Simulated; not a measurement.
A first try at a projected density of states of ZnHg3, space group Pm-3m, using the DFT code, driven from Python.

Script `pdos_znhg3.py`:
```python
import dft as az
import numpy as np

cell = (
    az.Lattice.of([4.563231, 0.0, 0.0], [0.0, 4.563231, 0.0], [0.0, 0.0, 4.563231])
    .atom("Zn", [0.5, 0.5, 0.5])
    .atom("Hg", [0.5, 0.0, 0.0])
    .atom("Hg", [0.0, 0.5, 0.0])
    .atom("Hg", [0.0, 0.0, 0.5])
)

calculation = (
    cell.calculation()
    .functional("pbesol")
    .basis(510)
    .kpoints(spacing=0.26)
    .occupations("fixed")
    .scf(max_iterations=55)
    .density_of_states(projected=True, energy_step=0.1)
)
def show(event):
    row = event["data"]
    if event["event"] == "scf_iter" and row.get("harris_foulkes_ev") is not None:
        print(f"  iteration {row['iter']:3d}  Harris-Foulkes {row['harris_foulkes_ev']:.5f} eV  residual {row['dr2_ev']:.2e}")


done = calculation.session().plan().execute(on_event=show)
data = done.report

dos = done.density_of_states()
energy = np.asarray(dos.energies_ev) - dos.fermi_ev
curves = {}
for site in done.projected_density_of_states().sites:
    for shell in site.shells:
        weight = sum(np.sum(curve.g_bin_mean_per_ev, axis=0) for curve in shell.curves)
        name = f"{site.species} {shell.label}"
        curves[name] = curves.get(name, 0) + weight

print("E-EF   " + " ".join(f"{name:>8s}" for name in curves))
for e in np.arange(-10, 4 + 0.1, 0.5):
    print(f"{e:5.1f}  " + " ".join(f"{np.interp(e, energy, g):8.3f}" for g in curves.values()))
```

```console
$ python pdos_znhg3.py
  iteration   1  Harris-Foulkes -44283.98379 eV  residual 7.61e-03
RunWarning: iter 1: σ=0 fill of 36 bands saw a band overlap (occupied 12.7970 eV > unoccupied 10.7029 eV) — on an unconverged iterate often a transient of an unconverged empty band; one that stands at the close is told there (band_overlap_at_count); if the [...]
  iteration   2  Harris-Foulkes -44283.98425 eV  residual 2.31e-03
  iteration   3  Harris-Foulkes -44283.98442 eV  residual 8.65e-04
  iteration   4  Harris-Foulkes -44283.98431 eV  residual 1.37e-04
  iteration   5  Harris-Foulkes -44283.98429 eV  residual 1.71e-05
  iteration   6  Harris-Foulkes -44283.98429 eV  residual 2.68e-07
  iteration   7  Harris-Foulkes -44283.98429 eV  residual 2.18e-08
RunWarning: the bands overlap at the fill by count (36 filled at each k-point of a channel): the highest filled level, 12.807164 eV at k-index 2, stands 2.0935 eV over the lowest empty one, 10.713708 eV at k-index 19, so that a fill of the lowest levels lies [...]
E-EF      Zn 4S    Zn 3D    Hg 5S    Hg 6S    Hg 5P    Hg 5D
-10.0     0.000    0.000    0.000    0.000    0.000    0.000
 -9.5     0.000    0.000    0.000    0.000    0.000    0.000
 -9.0     0.025    0.000    0.001    0.118    0.000    0.005
 -8.5     0.079    0.002    0.003    0.464    0.001    0.132
 -8.0     0.281    0.972    0.004    1.495    0.003   10.385
 -7.5     0.150    5.820    0.001    0.404    0.004   16.810
 -7.0     0.144    7.249    0.001    0.658    0.004   17.619
 -6.5     0.020    0.498    0.000    0.211    0.001   10.956
 -6.0     0.033    0.046    0.000    0.416    0.001    0.633
 -5.5     0.082    0.034    0.000    0.483    0.001    0.295
 -5.0     0.179    0.023    0.000    0.576    0.002    0.249
 -4.5     0.207    0.014    0.000    0.654    0.002    0.217
 -4.0     0.150    0.010    0.000    0.649    0.001    0.164
 -3.5     0.120    0.009    0.000    0.634    0.001    0.125
 -3.0     0.187    0.012    0.001    0.907    0.001    0.140
 -2.5     0.297    0.010    0.001    0.816    0.001    0.116
 -2.0     0.450    0.008    0.002    0.898    0.001    0.109
 -1.5     0.433    0.005    0.002    0.746    0.000    0.069
 -1.0     0.301    0.003    0.001    0.490    0.000    0.039
 -0.5     0.224    0.002    0.001    0.367    0.000    0.024
  0.0     0.044    0.001    0.000    0.104    0.000    0.016
  0.5     0.060    0.002    0.000    0.112    0.000    0.019
  1.0     0.078    0.002    0.000    0.121    0.000    0.022
  1.5     0.088    0.002    0.000    0.135    0.000    0.019
  2.0     0.075    0.001    0.000    0.134    0.000    0.014
  2.5     0.092    0.001    0.000    0.143    0.000    0.015
  3.0     0.033    0.001    0.000    0.063    0.000    0.010
  3.5     0.015    0.001    0.000    0.040    0.000    0.007
  4.0     0.011    0.001    0.000    0.027    0.000    0.007
```
(Warnings from the package without file and line, shortened.)

No error stopped it. What is wrong with the input all the same?

The fault: fixed occupations, though the bands overlap at this level of theory. The change:

```diff
--- before
+++ after
@@ -16,4 +16,5 @@
     .kpoints(spacing=0.26)
-    .occupations("fixed")
+    .occupations("Gaussian")
     .scf(max_iterations=55)
+    .scf(extra_bands=14)
     .density_of_states(projected=True, energy_step=0.1)
```

With that change:

```console
$ python pdos_znhg3.py
  iteration   1  Harris-Foulkes -44284.36881 eV  residual 1.04e-02
  iteration   2  Harris-Foulkes -44284.36731 eV  residual 1.57e-03
  iteration   3  Harris-Foulkes -44284.36679 eV  residual 5.67e-04
  iteration   4  Harris-Foulkes -44284.36664 eV  residual 1.03e-04
  iteration   5  Harris-Foulkes -44284.36663 eV  residual 8.15e-06
  iteration   6  Harris-Foulkes -44284.36664 eV  residual 8.40e-07
  iteration   7  Harris-Foulkes -44284.36664 eV  residual 1.24e-07
  iteration   8  Harris-Foulkes -44284.36664 eV  residual 4.01e-09
E-EF      Zn 4S    Zn 3D    Hg 5S    Hg 6S    Hg 5P    Hg 5D
-10.0     0.000    0.000    0.000    0.000    0.000    0.000
 -9.5     0.000    0.000    0.000    0.000    0.000    0.000
 -9.0     0.000    0.000    0.000    0.000    0.000    0.000
 -8.5     0.051    0.000    0.002    0.242    0.000    0.015
 -8.0     0.088    0.005    0.003    0.579    0.001    0.267
 -7.5     0.551    3.376    0.003    1.336    0.005   18.708
 -7.0     0.133   17.767    0.001    0.378    0.003   13.916
 -6.5     0.047    2.692    0.000    0.416    0.002   18.172
 -6.0     0.074    0.126    0.000    0.474    0.002    8.410
 -5.5     0.048    0.039    0.000    0.459    0.001    0.505
 -5.0     0.097    0.027    0.000    0.493    0.002    0.259
 -4.5     0.192    0.018    0.000    0.581    0.002    0.234
 -4.0     0.208    0.013    0.000    0.686    0.002    0.208
 -3.5     0.128    0.008    0.000    0.616    0.001    0.144
 -3.0     0.139    0.009    0.001    0.687    0.001    0.127
 -2.5     0.229    0.012    0.001    0.977    0.001    0.142
 -2.0     0.344    0.008    0.001    0.812    0.001    0.112
 -1.5     0.439    0.006    0.002    0.792    0.001    0.093
 -1.0     0.358    0.003    0.002    0.623    0.000    0.052
 -0.5     0.304    0.002    0.001    0.483    0.000    0.036
  0.0     0.209    0.002    0.001    0.369    0.000    0.023
  0.5     0.042    0.001    0.000    0.099    0.000    0.016
  1.0     0.064    0.002    0.000    0.116    0.000    0.020
  1.5     0.079    0.002    0.000    0.123    0.000    0.021
  2.0     0.085    0.001    0.000    0.136    0.000    0.018
  2.5     0.069    0.001    0.000    0.139    0.000    0.014
  3.0     0.052    0.001    0.000    0.093    0.000    0.012
  3.5     0.026    0.001    0.000    0.056    0.000    0.010
  4.0     0.012    0.000    0.000    0.032    0.000    0.006
```

What to keep in mind:
- Absolute energies stand on the zero of these potentials, so only differences at equal settings mean something. A total without «per atom» is that of the cell as typed.
- Spin-orbit coupling, which matters for elements this heavy, is left out.
- This cell is a computed structure, which may not be the phase found in nature.
- Curves are summed over the cell's atoms. Only shells that the potentials hold have channels, so projections don't add up to the total, least of all where a shell is missing (p of most metals); heights and places of peaks move with the mesh.
- The density of states is complete only as far up as bands were computed.
- Finished in 5.6 s on 1 thread of Intel(R) Xeon(R) 6975P-C (Granite Rapids), on a shared host, peak memory 0.48 GiB.

(Lines on the test bed's own set-up are left out of the output.)
